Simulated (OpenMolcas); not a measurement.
**Nb³⁺ among point charges: CASSCF levels and susceptibility**

How does a field of 5 point charges split the states of Nb³⁺, and what χT follows?

The numbers are computed with OpenMolcas 26.06 (state-averaged CASSCF, spin-orbit coupling by RASSI with atomic mean-field integrals), except any that are marked as measured or tabulated.

1 further run of the same task is left out (it didn't finish).

## 1. Starting point

```
Species                           : Nb³⁺ (niobium, Z = 41, 38 electrons)
Basis                             : ANO-RCC-VDZP [6s5p3d1f], 43 functions
Scalar Hamiltonian                : DKH2, point nucleus
Inactive shells                   : 1s 2s 2p 3s 3p 3d 4s 4p
Active space                      : 2 electrons in 5 orbitals (4d)
Some configurations of this space : 4d²
Orbitals                          : optimised for each spin and parity, averaged over all roots
```

Outer shells as boxes (Hund's rule):

4d2
```
4d [↑ ][↑ ][  ][  ][  ]
```

The ion sits among 5 point charges of -2 e arranged as a square pyramid (C4v), 1.85 Å from the ion, with the axial distance 1.887 Å. The active orbitals were held to one l.

The work runs as a chain of OpenMolcas steps in one folder; each step below is one input file. Labels, J, g values, rates, χT and fits are worked out afterwards by a script from the matrices that RASSI stores.

## 2. GATEWAY and SEWARD: basis and integrals

a.inp reads:

```
&GATEWAY
Coord
1

Nb 0.0 0.0 0.0
Basis=ANO-RCC-VDZP
Group=NoSym
NoMove
AngMom=0.0 0.0 0.0
AMFI
XField
5 Angstrom 0
1.850000 0.000000 0.000000 -2.000000
0.000000 1.850000 0.000000 -2.000000
-1.850000 0.000000 0.000000 -2.000000
0.000000 -1.850000 0.000000 -2.000000
0.000000 0.000000 1.887000 -2.000000
&SEWARD
```

Launch:

```
OMP_NUM_THREADS=1 MOLCAS_MEM=1689 MOLCAS_PROJECT=a pymolcas a.inp > a.log
```

Output:

```text
Basis set label: NB.ANO-RCC...6S5P3D1F.

      Electronic valence basis set:
      ------------------
      Associated Effective Charge  41.000000 au
      Associated Actual Charge     41.000000 au
      Nuclear Model: Point charge

      Shell  nPrim  nBasis  Cartesian Spherical Contaminant
         s      21       6        X
         p      18       5        X
         d      13       3                 X
         f       6       1                 X
                  Relativistic Douglas-Kroll-Hess integrals:
                    - DKH order of Hamiltonian: 2
                    - DKH order of Properties : 0
                  Atomic mean-field integrals
```

## 3. Reference wave functions, triplets, 10 roots

a.inp reads:

```
&RASSCF
FileOrb=start.orb
Symmetry=1
Spin=3
nActEl=2 0 0
Inactive=18
Ras2=5
CIRoot=10 10 1
SDav=10
CIMx=300
Iter=120 100
PrWF=0.3
OrbListing=Nothing
MaxOrb=0
SupSym
1
15 10 11 12 13 14 19 20 21 22 23 32 33 34 35 36
>>> COPY $Project.JobIph JOB001
```

start.orb holds the contracted functions of the basis, ordered by shell, or the orbitals of the step before.

Output:

```text
Wave function specifications:
      -----------------------------

      Number of closed shell electrons          36
      Number of electrons in active shells       2
      Max number of holes in RAS1 space          0
      Max nr of electrons in RAS3 space          0
      Number of inactive orbitals               18
      Number of active orbitals                  5
      Number of secondary orbitals              20
      Spin quantum number                      1.0
      State symmetry                             1
Orbital specifications:
      -----------------------

      Symmetry species                           1
                                                 a
      Frozen orbitals                            0
      Inactive orbitals                         18
      Active orbitals                            5
      RAS1 orbitals                              0
      RAS2 orbitals                              5
      RAS3 orbitals                              0
      Secondary orbitals                        20
      Deleted orbitals                           0
      Number of basis functions                 43
      Number of CSFs                            10
      Number of root(s) required                10
      Iter CI   SX   CI       RASSCF       Energy    max ROT     max BLB   max BLB  Level Ln srch  Step   QN
          iter iter root      energy       change     param      element    value   shift minimum  type update
 Nr of preliminary CI iterations:   1
      Total energies have been shifted. Add                -3000.00 au
        1   1    8    0  -823.71081163    0.00E+00   2.31E-01*  17  30 1 -2.10E-01*  0.28   0.00    SX    NO
        2   1    7    0  -823.78089607   -7.01E-02*  7.36E-02   18  31 1  3.63E-02*  0.30   0.00    SX    NO
        3   1    7    0  -823.78618954   -5.29E-03*  3.04E-02   23  36 1  9.79E-03*  0.29   0.00    SX    NO
        4   1    6    0  -823.78682808   -6.39E-04*  1.01E-02   23  36 1  3.22E-03*  0.28   0.00    SX    NO
        5   1    6    0  -823.78690611   -7.80E-05*  5.28E-03   23  36 1  1.10E-03*  0.28   1.53    LS   YES
        6   1    6    0  -823.78691681   -1.07E-05*  3.43E-04   18  31 1 -5.81E-04*  0.28   1.01    QN   YES
        7   1    4    0  -823.78691713   -3.23E-07*  1.88E-04   16  41 1  6.89E-05   0.28   1.09    QN   YES
        8   1    4    0  -823.78691716   -2.86E-08*  4.50E-05   14  23 1 -1.54E-05   0.28   1.22    QN   YES
        9   1    3    0  -823.78691716   -1.33E-09   2.19E-06   16  41 1 -3.73E-06   0.28   1.04    QN   YES
      Convergence after  9 iterations
       10   1    3    0  -823.78691716   -2.05E-11   2.19E-06   18  28 1  8.89E-07   0.28   1.04    QN   YES
      Natural orbitals and occupation numbers for root  1
      sym 1:   0.004457  -0.000000   0.995543   0.995543   0.004457
      Natural orbitals and occupation numbers for root  2
      sym 1:   0.879654   0.879654   0.120346   0.120346   0.000000
      Natural orbitals and occupation numbers for root  3
      sym 1:  -0.000000   0.120346   0.120346   0.879654   0.879654
::    RASSCF root number  1 Total energy:  -3823.91217738
::    RASSCF root number  2 Total energy:  -3823.86034049
::    RASSCF root number  3 Total energy:  -3823.86034049
::    RASSCF root number  4 Total energy:  -3823.82041600
::    RASSCF root number  5 Total energy:  -3823.82041600
::    RASSCF root number  6 Total energy:  -3823.78998164
::    RASSCF root number  7 Total energy:  -3823.74048139
::    RASSCF root number  8 Total energy:  -3823.74048139
::    RASSCF root number  9 Total energy:  -3823.67114459
::    RASSCF root number 10 Total energy:  -3823.65339226
```

## 4. CASSCF: singlets, 15 roots

a.inp reads:

```
&RASSCF
FileOrb=start.orb
Symmetry=1
Spin=1
nActEl=2 0 0
Inactive=18
Ras2=5
CIRoot=15 15 1
SDav=15
CIMx=300
Iter=120 100
PrWF=0.3
OrbListing=Nothing
MaxOrb=0
SupSym
1
15 10 11 12 13 14 19 20 21 22 23 32 33 34 35 36
>>> COPY $Project.JobIph JOB002
```

Output:

```text
Wave function specifications:
      -----------------------------

      Number of closed shell electrons          36
      Number of electrons in active shells       2
      Max number of holes in RAS1 space          0
      Max nr of electrons in RAS3 space          0
      Number of inactive orbitals               18
      Number of active orbitals                  5
      Number of secondary orbitals              20
      Spin quantum number                      0.0
      State symmetry                             1
Orbital specifications:
      -----------------------

      Symmetry species                           1
                                                 a
      Frozen orbitals                            0
      Inactive orbitals                         18
      Active orbitals                            5
      RAS1 orbitals                              0
      RAS2 orbitals                              5
      RAS3 orbitals                              0
      Secondary orbitals                        20
      Deleted orbitals                           0
      Number of basis functions                 43
      Number of CSFs                            15
      Number of root(s) required                15
      Iter CI   SX   CI       RASSCF       Energy    max ROT     max BLB   max BLB  Level Ln srch  Step   QN
          iter iter root      energy       change     param      element    value   shift minimum  type update
 Nr of preliminary CI iterations:   1
      Total energies have been shifted. Add                -3000.00 au
        1   1    4    0  -823.73932276    0.00E+00  -1.67E-02   20  34 1 -3.63E-03*  0.26   0.00    SX    NO
        2   1    7    0  -823.73978419   -4.61E-04*  3.19E-03   16  31 1 -5.30E-03*  0.25   0.00    SX    NO
        3   1    6    0  -823.73982729   -4.31E-05*  1.40E-03   16  31 1 -9.42E-04*  0.25   0.00    SX    NO
        4   1    5    0  -823.73983238   -5.09E-06*  4.46E-04   16  31 1 -4.80E-04*  0.25   0.00    SX    NO
        5   1    5    0  -823.73983302   -6.43E-07*  2.46E-04   16  31 1 -1.34E-04*  0.25   1.55    LS   YES
        6   1    5    0  -823.73983312   -9.28E-08*  3.76E-05   18  29 1  5.89E-05   0.25   1.00    QN   YES
        7   1    4    0  -823.73983312   -3.90E-09   1.07E-05   12  33 1 -7.85E-06   0.25   0.93    QN   YES
      Convergence after  7 iterations
        8   1    4    0  -823.73983312   -2.19E-10   1.07E-05   12  33 1 -1.25E-06   0.25   0.93    QN   YES
      Natural orbitals and occupation numbers for root  1
      sym 1:  -0.000000   0.994626   0.005374   0.994626   0.005374
      Natural orbitals and occupation numbers for root  2
      sym 1:  -0.000000   0.998498   0.001502   0.998498   0.001502
      Natural orbitals and occupation numbers for root  3
      sym 1:   0.090746   0.944140   0.013104   0.944140   0.007870
::    RASSCF root number  1 Total energy:  -3823.87354333
::    RASSCF root number  2 Total energy:  -3823.87321452
::    RASSCF root number  3 Total energy:  -3823.84556906
::    RASSCF root number  4 Total energy:  -3823.81678813
::    RASSCF root number  5 Total energy:  -3823.81678813
::    RASSCF root number  6 Total energy:  -3823.79243111
::    RASSCF root number  7 Total energy:  -3823.79243111
::    RASSCF root number  8 Total energy:  -3823.74380754
::    RASSCF root number  9 Total energy:  -3823.73999552
::    RASSCF root number 10 Total energy:  -3823.70319336
::    RASSCF root number 11 Total energy:  -3823.70319336
::    RASSCF root number 12 Total energy:  -3823.68004152
::    RASSCF root number 13 Total energy:  -3823.63053041
::    RASSCF root number 14 Total energy:  -3823.61431860
::    RASSCF root number 15 Total energy:  -3823.47165110
```

## 5. State interaction with spin-orbit coupling

a.inp reads:

```
&RASSI
NrOfJobIphs=2 10 15
1 2 3 4 5 6 7 8 9 10
1 2 3 4 5 6 7 8 9 10 11 12 13 14 15
IphNames
JOB001
JOB002
EJob
SpinOrbit
DIPRint=1.0
SOCoupling=1000.0
Subsets=2
Property=9
'ANGMOM' 1 'ANGMOM' 2 'ANGMOM' 3 'MLTPL  1' 1 'MLTPL  1' 2 'MLTPL  1' 3
'AMFI' 1 'AMFI' 2 'AMFI' 3
SOProperty=3
'ANGMOM' 1 'ANGMOM' 2 'ANGMOM' 3
```

Launch:

```
OMP_NUM_THREADS=1 MOLCAS_MEM=1689 MOLCAS_PROJECT=a pymolcas a.inp > a.log
```

Output:

```text
SPIN-FREE ENERGIES:
  (Shifted by EMIN (a.u.) =      -3823.9121773794)

 SF State       Relative EMIN(au)   Rel lowest level(eV)    D:o, cm**(-1)      L_eff

     1             0.0000000000        0.0000000000              0.0000         2.7
    11             0.0386340471        1.0512859771           8479.1932         3.1
    12             0.0389628584        1.0602333886           8551.3590         3.1
     2             0.0518368858        1.4105535209          11376.8814         2.9
     3             0.0518368858        1.4105535209          11376.8814         2.9
    13             0.0666083213        1.8125047572          14618.8368         3.0
     4             0.0917613770        2.4969542713          20139.2944         2.0
     5             0.0917613770        2.4969542713          20139.2944         2.0
    14             0.0953892527        2.5956737995          20935.5211         2.9
    15             0.0953892527        2.5956737995          20935.5211         2.9
    16             0.1197462665        3.2584619103          26281.2677         3.8
    17             0.1197462665        3.2584619103          26281.2677         3.8
     6             0.1221957400        3.3251154796          26818.8650         2.9
    18             0.1683698364        4.5815766496          36952.9078         3.0
     7             0.1716959888        4.6720858686          37682.9139         2.3
     8             0.1716959888        4.6720858686          37682.9139         2.3
    19             0.1721818552        4.6853069671          37789.5492         3.0
    20             0.2089840209        5.6867449132          45866.6910         3.3
    21             0.2089840209        5.6867449132          45866.6910         3.3
    22             0.2321358629        6.3167386268          50947.9329         2.7
     9             0.2410327884        6.5588363042          52900.5824         2.9
    10             0.2587851149        7.0419017172          56796.7677         1.4
    23             0.2816469694        7.6640044685          61814.3648         3.8
    24             0.2978587757        8.1051501913          65372.4450         2.9
    25             0.4405262804       11.9873307668          96684.3430         2.5
     Dipole printing threshold changed to   1.00000000E+00

++ Dipole transition strengths (spin-free states):
   -----------------------------------------------
     for osc. strength at least  1.00000000E+00

  ( Max oscillator strength is only    5.7602449882055174E-032 )
--
Eigenvalues of complex Hamiltonian:
   -----------------------------------
  (Shifted by EMIN (a.u.) =      -3823.9121773794)

 SO State       Relative EMIN(au)   Rel lowest level(eV)    D:o, cm**(-1)     J-value

     1            -0.0002634986        0.0000000000              0.0000         2.9
     2            -0.0001581512        0.0028666467             23.1211         2.8
     3            -0.0001581512        0.0028666467             23.1211         2.8
     4             0.0383438005        1.0505581258           8473.3227         2.4
     5             0.0383889717        1.0517872981           8483.2367         2.5
     6             0.0509172155        1.3926981800          11232.8684         2.3
     7             0.0512485430        1.4017140589          11305.5863         2.2
     8             0.0517506713        1.4153776657          11415.7908         2.5
     9             0.0517506713        1.4153776657          11415.7908         2.5
    10             0.0525606132        1.4374173095          11593.5525         2.4
    11             0.0526383458        1.4395325190          11610.6128         2.5
    12             0.0664272788        1.8147485014          14636.9338         3.0
    13             0.0915857874        2.4993463964          20158.5882         1.6
    14             0.0917242171        2.5031132611          20188.9700         1.7
    15             0.0917392337        2.5035218826          20192.2657         1.9
    16             0.0917392337        2.5035218826          20192.2657         1.9
    17             0.0920208069        2.5111838794          20254.0639         1.8
    18             0.0921344685        2.5142767703          20279.0098         1.7
    19             0.0951426490        2.5961335326          20939.2291         2.2
    20             0.0951426490        2.5961335325          20939.2291         2.2
    21             0.1196670918        3.2634776179          26321.7221         3.6
    22             0.1196670918        3.2634776178          26321.7221         3.6
    23             0.1223077421        3.3353333726          26901.2779         2.7
    24             0.1225052173        3.3407069457          26944.6187         2.6
    25             0.1225052173        3.3407069456          26944.6187         2.6
    26             0.1682885866        4.5865358911          36992.9067         2.0
    27             0.1710051359        4.6604569642          37589.1204         1.9
    28             0.1713970195        4.6711206611          37675.1289         1.7
    29             0.1717227151        4.6799832882          37746.6108         1.9
    30             0.1717227151        4.6799832882          37746.6108         1.9
    31             0.1720801628        4.6897099363          37825.0615         1.7
    32             0.1720924726        4.6900449044          37827.7632         1.7
    33             0.1725104510        4.7014186753          37919.4989         2.3
    34             0.2089255360        5.6923236180          45911.6862         2.5
    35             0.2089255360        5.6923236180          45911.6862         2.5
    36             0.2322322569        6.3265318035          51026.9202         2.3
    37             0.2412675916        6.5723957837          53009.9470         2.7
    38             0.2412938137        6.5731093261          53015.7021         2.5
    39             0.2412938137        6.5731093261          53015.7021         2.5
    40             0.2588386586        7.0505288753          56866.3504         1.6
    41             0.2588386586        7.0505288753          56866.3504         1.6
Weights of the five most important spin-orbit-free states for each spin-orbit state.

 SO State  Total energy (au)           Spin-free states, spin, and weights
 -------------------------------------------------------------------------------------------------------
    1        -0.000263       1 1.0  0.9959    3 1.0  0.0012    2 1.0  0.0012   13 0.0  0.0008    4 1.0  0.0004
    2        -0.000158       1 1.0  0.9979    2 1.0  0.0010    4 1.0  0.0002    3 1.0  0.0002   17 0.0  0.0002
    3        -0.000158       1 1.0  0.9979    3 1.0  0.0010    5 1.0  0.0002    2 1.0  0.0002   16 0.0  0.0002
    4         0.038344      11 0.0  0.9927    4 1.0  0.0024    5 1.0  0.0024    3 1.0  0.0012    2 1.0  0.0012
    5         0.038389      12 0.0  0.9618    2 1.0  0.0185    3 1.0  0.0185    5 1.0  0.0004    4 1.0  0.0004
    6         0.050917       2 1.0  0.4980    3 1.0  0.4980   11 0.0  0.0025    5 1.0  0.0004    4 1.0  0.0004
    7         0.051249       3 1.0  0.4797    2 1.0  0.4797   12 0.0  0.0368    6 1.0  0.0020    5 1.0  0.0007
    8         0.051751       3 1.0  0.9969    1 1.0  0.0012    6 1.0  0.0011   14 0.0  0.0002   15 0.0  0.0002
    9         0.051751       2 1.0  0.9969    1 1.0  0.0012    6 1.0  0.0011   15 0.0  0.0002   14 0.0  0.0002
   10         0.052561       2 1.0  0.4993    3 1.0  0.4993    4 1.0  0.0005    5 1.0  0.0005    7 1.0  0.0002
   11         0.052638       2 1.0  0.4979    3 1.0  0.4979    1 1.0  0.0024   18 0.0  0.0004    5 1.0  0.0004
   12         0.066427      13 0.0  0.9912    5 1.0  0.0037    4 1.0  0.0037    1 1.0  0.0010    7 1.0  0.0002
```

These steps took 3.8 s in all on 1 thread of Intel Xeon 6975P-C (Granite Rapids), shared host.

Spin-free states:

| state | degeneracy | E (cm-1) | free-ion L (%) |
| --- | --- | --- | --- |
| triplet | 1 | 0 | F (85) |
| singlet | 1 | 8479 | G (50) |
| singlet | 1 | 8551 | G (56) |
| triplet | 2 | 11377 | F (98) |
| singlet | 1 | 14619 | G (57) |
| triplet | 2 | 20139 | P (57) |
| singlet | 2 | 20936 | D (59) |
| singlet | 2 | 26281 | G (94) |
| triplet | 1 | 26819 | F (100) |
| singlet | 1 | 36953 | G (52) |
| triplet | 2 | 37683 | F (60) |
| singlet | 1 | 37790 | D (50) |
| singlet | 2 | 45867 | G (64) |
| singlet | 1 | 50948 | G (48) |
| triplet | 1 | 52901 | F (100) |
| triplet | 1 | 56797 | P (85) |
| singlet | 1 | 61814 | G (100) |
| singlet | 1 | 65372 | D (56) |
| singlet | 1 | 96684 | G (43) |

With spin-orbit coupling:

```
E (cm-1)  Degeneracy  2S+1               g
     0.0           1     3                
    23.1           2     3  0.00 0.00 4.00
    8473           1     1                
    8483           1     1                
   11233           1     3                
   11306           1     3                
   11416           2     3  0.00 0.00 1.62
   11594           1     3                
   11611           1     3                
   14637           1     1                
   20159           1     3                
   20189           1     3                
   20192           2     3  0.00 0.00 0.71
   20254           1     3                
   20279           1     3                
   20939           2     1  0.00 0.00 1.20
   26322           2     1  0.00 0.00 1.47
   26901           1     3                
   26945           2     3  0.00 0.00 3.55
   36993           1     1                
   37589           1     3                
   37675           1     3                
   37747           2     3  0.00 0.00 1.10
   37825           1     3
```

Principal g values are given for doublets only; a zero marks a field direction without first-order Zeeman splitting.

Powder χT (cm³ K/mol): 0.10 at 2 K, 0.25 at 5 K, 0.49 at 10 K, 0.73 at 20 K, 0.86 at 50 K, 0.89 at 100 K, 0.90 at 150 K, 0.91 at 200 K, 0.92 at 250 K, 0.92 at 300 K.

Orbitals of the lowest block (energies include the constant potential of the surroundings):

| shell | space | energy (hartree) | mean occupation | ⟨r²⟩ (bohr²) |
| --- | --- | --- | --- | --- |
| 1s | inactive | -699.6304 | 2.000 | 0.00172 |
| 2s | inactive | -99.2117 | 2.000 | 0.0292 |
| 2p | inactive | -88.2277 | 6.000 | 0.0231 |
| 3s | inactive | -16.3887 | 2.000 | 0.222 |
| 3p | inactive | -12.6875 | 6.000 | 0.228 |
| 3d | inactive | -6.6186 | 10.000 | 0.224 |
| 4s | inactive | -1.0217 | 2.000 | 1.52 |
| 4p | inactive | 0.0917 | 6.000 | 1.86 |
| 4d | RAS2 |  | 2.000 | 4.60 |

## 6. Outcome

| quantity | value |
| --- | --- |
| method | CASSCF |
| spin-free ground state | triplet, 1-fold in its orbital part |
| first state of the same spin within the active space | triplet at 11400 cm⁻¹ |
| lowest level | 1-fold |
| next level | 23.1 cm⁻¹ |
| χT at 300 K | 0.92 cm³ K/mol |
| effective moment at 300 K | 2.71 μB |

**Reading.** The spin-free ground state (triplet) comes to 85 % from free-ion F terms and keeps the highest spin of the shell. χT at 300 K is 0.92, against 1.00 cm³ K/mol for the spin alone, so spin-orbit coupling lowers it. The field of point charges can differ much from that of real complexes. Point charges carry no covalency, so the field is a model and not that of real ligands.
